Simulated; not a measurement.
# CH₆N₂Si: reading failed and doubtful runs

Aim: try 3 inputs for CH₆N₂Si as typed, read how each ends, and find what has to change.

The runs use an electronic-structure code, Gaussian basis; the settings change from run to run.

## Step 1: The relaxed structure

An earlier PBE0-D4 in a triple-zeta def2 set relaxation fixed the geometry.

SMILES `N=C[SiH2]N`, 10 atoms, charge 0, spin multiplicity 1.

Atoms are counted from 1 here; the program's logs count them from 0.

Bond lengths: N1–C2 1.271 Å, N1–H5 1.023 Å, C2–Si3 1.895 Å, C2–H6 1.104 Å, Si3–N4 1.713 Å, Si3–H7 1.488 Å, Si3–H8 1.488 Å, N4–H9 1.009 Å, N4–H10 1.009 Å. Angles: C2–N1–H5 111.6°, N1–C2–Si3 119.5°, N1–C2–H6 121.7°, Si3–C2–H6 118.8°, C2–Si3–N4 115.4°, C2–Si3–H7 106.8°, C2–Si3–H8 106.9°, N4–Si3–H7 109.1°, N4–Si3–H8 109.0°, H7–Si3–H8 109.5°, Si3–N4–H9 117.5°, Si3–N4–H10 117.4°, H9–N4–H10 109.2°.

## Step 2: Attempt 1

Contents of in.yaml:

```yaml
crystal:
  periodic: [true, true, true]
  atoms:
    - {symbol: N, position_ang: [-0.298655, 0.362073, -1.790432]}
    - {symbol: C, position_ang: [-0.932177, -0.167610, -0.824404]}
    - {symbol: Si, position_ang: [-0.105050, -0.294984, 0.875433]}
    - {symbol: N, position_ang: [1.483808, 0.338551, 0.967898]}
    - {symbol: H, position_ang: [-0.855294, 0.367987, -2.648408]}
    - {symbol: H, position_ang: [-1.956414, -0.559567, -0.948509]}
    - {symbol: H, position_ang: [-0.074500, -1.739385, 1.230827]}
    - {symbol: H, position_ang: [-0.975038, 0.435504, 1.836071]}
    - {symbol: H, position_ang: [2.203212, -0.130403, 0.437913]}
    - {symbol: H, position_ang: [1.593206, 1.336535, 0.866710]}
basis:
  gaussian: {orbitals: aug-cc-pVDZ}
hamiltonian: {xc: {name: wB97M-V}}
output: {forces: true}
```

Launch:

```
$ dft run in.yaml --threads 2 --pin off --events-out ev --progress --plain --max-ram 4352MiB
```

The log of the run:

```text
Error: YAML parse error: error: line 2 column 3: crystal: missing field `lattice` (a structure is typed as `lattice` and `atoms`, a molecule's as `atoms` in Å alone, or read from a run's directory, `checkpoint`)
 --> <input>:2:3
  |
1 | crystal:
2 |   periodic: [true, true, true]
  |   ^ crystal: missing field `lattice` (a structure is typed as `lattice` and `atoms`, a molecule's as `atoms` in Å alone, or read from a run's directory, `checkpoint`)
3 |   atoms:
4 |     - {symbol: N, position_ang: [-0.298655, 0.362073, -1.790432]}
  |
```

Run time: 0.05 s. Hardware: 2 threads of Arm Neoverse V2, shared host.

What is wrong: The program refused the input. The molecule is marked periodic without a cell. Fix: set periodic to false, or give a lattice.

## Step 3: Attempt 2

Contents of in.yaml:

```yaml
crystal:
  periodic: [false, false, false]
  atoms:
    - {symbol: N, position_ang: [-0.298655, 0.362073, -1.790432]}
    - {symbol: C, position_ang: [-0.932177, -0.167610, -0.824404]}
    - {symbol: Si, position_ang: [-0.105050, -0.294984, 0.875433]}
    - {symbol: N, position_ang: [1.483808, 0.338551, 0.967898]}
    - {symbol: H, position_ang: [-0.855294, 0.367987, -2.648408]}
    - {symbol: H, position_ang: [-1.956414, -0.559567, -0.948509]}
    - {symbol: H, position_ang: [-0.074500, -1.739385, 1.230827]}
    - {symbol: H, position_ang: [-0.975038, 0.435504, 1.836071]}
    - {symbol: H, position_ang: [2.203212, -0.130403, 0.437913]}
    - {symbol: H, position_ang: [1.593206, 1.336535, 0.866710]}
basis:
  gaussian: {orbitals: 6-31G}
magnetization: {spin_polarized: true, initial_magnetization: 8}
hamiltonian: {xc: {name: B2PLYP}}
accuracy: high
```

Same command.

The log of the run, shortened:

```text
Functional definition: B2PLYP
  name "B2PLYP"
  cite "Grimme, J. Chem. Phys. 124, 034108 (2006) doi:10.1063/1.2148954"
  cite "Becke, Phys. Rev. A 38, 3098 (1988) doi:10.1103/PhysRevA.38.3098"
  cite "Lee, Yang & Parr, Phys. Rev. B 37, 785 (1988) doi:10.1103/PhysRevB.37.785"
[...]
1394 factors; integrals over basis functions are off by at most 3.9e-9 eV
[...]
mean field -11947.89118410 eV, -439.0769024441 hartree, gradient 2.8e-8 eV, S^2 20.015648; 6 other end points of the search recorded, 0 dependent functions left out
8 core orbitals not correlated: weight in the atoms' cores, before any rotation towards them, 1.000 or more for the frozen orbitals, at most 0.000 for the correlated occupied ones
reference -11947.89121284 eV, -439.0769035004 hartree; 16, 8 occupied and 28, 36 virtual orbitals, 1394 factors
second order -9.51820272 eV of doubles, -0.00000000 eV of singles
Total energy: -11950.46112758 eV, -439.1713461250 hartree
```

Run time: 14 s. Hardware: 2 threads of Arm Neoverse V2, shared host.

What is wrong: The run converged, but a converged run isn't a right one. The spin is set far too high for this molecule. It asks for 8 unpaired electrons; the ground state has 0. Its energy belongs to an excited spin state, not the ground state. To mend it, set initial_magnetization back to that of the ground state.

## Step 4: Attempt 3

Contents of in.yaml:

```yaml
crystal:
  periodic: [false, false, false]
  atoms:
    - {symbol: N, position_ang: [-0.298655, 0.362073, -1.790432]}
    - {symbol: C, position_ang: [-0.932177, -0.167610, -0.824404]}
    - {symbol: Si, position_ang: [-0.105050, -0.294984, 0.875433]}
    - {symbol: N, position_ang: [1.483808, 0.338551, 0.967898]}
    - {symbol: H, position_ang: [-0.855294, 0.367987, -2.648408]}
    - {symbol: H, position_ang: [-1.956414, -0.559567, -0.948509]}
    - {symbol: H, position_ang: [-0.975038, 0.735504, 1.886071]}
    - {symbol: H, position_ang: [-0.975038, 0.435504, 1.836071]}
    - {symbol: H, position_ang: [2.203212, -0.130403, 0.437913]}
    - {symbol: H, position_ang: [1.593206, 1.336535, 0.866710]}
basis:
  gaussian: {orbitals: cc-pVTZ, fitting: {mean_field: def2-universal-jkfit}}
hamiltonian: {xc: {name: CAM-B3LYP}, dispersion: d3bj}
scf: {lower_state_search: full}
output: {forces: true}
```

The command is unchanged.

The log of the run, shortened:

```text
Functional definition: CAM-B3LYP
  name "CAM-B3LYP"
  cite "Yanai, Tew & Handy, Chem. Phys. Lett. 393, 51 (2004) doi:10.1016/j.cplett.2004.06.011"
  cite "Iikura, Tsuneda, Yanai & Hirao, J. Chem. Phys. 115, 3540 (2001) doi:10.1063/1.1383587"
  cite "Becke, Phys. Rev. A 38, 3098 (1988) doi:10.1103/PhysRevA.38.3098"
  cite "Lee, Yang & Parr, Phys. Rev. B 37, 785 (1988) doi:10.1103/PhysRevB.37.785"
  cite "Vosko, Wilk & Nusair, Can. J. Phys. 58, 1200 (1980) doi:10.1139/p80-159"
[...]
  # Exact exchange under (alpha + beta erf(omega r))/r, Becke's under what is left of 1/r.
[...]
465 factors; integrals over basis functions are off by at most 9.6e-1 eV
465 factors; integrals over basis functions are off by at most 3.7e-6 eV
[...]
mean field -11975.08773949 eV, -440.0763574201 hartree, gradient 6.4e-5 eV, S^2 0.000000; 0 other end points of the search recorded, 0 dependent functions left out
[...]
Atom 0 at    -0.298655     0.362073    -1.790432 Å, force    -0.101402     0.103716    -0.147981 eV/Å
Atom 1 at    -0.932177    -0.167610    -0.824404 Å, force    -0.725270     2.221714     0.177235 eV/Å
Atom 2 at    -0.105050    -0.294984     0.875433 Å, force     1.889429    -6.126434    -1.615795 eV/Å
Atom 3 at     1.483808     0.338551     0.967898 Å, force    -0.221789     1.943608     0.287339 eV/Å
Atom 4 at    -0.855294     0.367987    -2.648408 Å, force     0.228345    -0.445464    -0.095668 eV/Å
Atom 5 at    -1.956414    -0.559567    -0.948509 Å, force     0.252364    -0.119001     0.083824 eV/Å
Atom 6 at    -0.975038     0.735504     1.886071 Å, force    -0.097977   111.079066    18.019379 eV/Å
Atom 7 at    -0.975038     0.435504     1.836071 Å, force    -1.461461  -108.545093   -16.541861 eV/Å
Atom 8 at     2.203212    -0.130403     0.437913 Å, force    -0.170862    -0.221124     0.162139 eV/Å
Atom 9 at     1.593206     1.336535     0.866710 Å, force     0.408623     0.109012    -0.328611 eV/Å
Dipole moment:    -0.301637     0.490674    -0.015791 e Å
```

Wall time 3.8 s (2 threads of Arm Neoverse V2, shared host).

Diagnosis: It ended without an error, which proves nothing about the input. One atom was put on top of another. The shortest distance is 0.30 Å (H7–H8), against 1.01 Å in the relaxed molecule. Its energy is no property of the relaxed molecule. Fix: restore the atom's position.

## Step 5: Summary

```
attempt                level      ended                                           cause    time
      1  wB97M-V/aug-cc-pVDZ    refused  the molecule is marked periodic without a cell  0.05 s
      2         B2PLYP/6-31G  converged  the spin is set far too high for this molecule    14 s
      3    CAM-B3LYP/cc-pVTZ  converged              one atom was put on top of another   3.8 s
```

In words: 1 refused, 2 converged. A refusal costs next to no computing time. The dangerous case is the input that converges on a wrong geometry, charge, spin, basis or grid: often only a look at the input shows it.
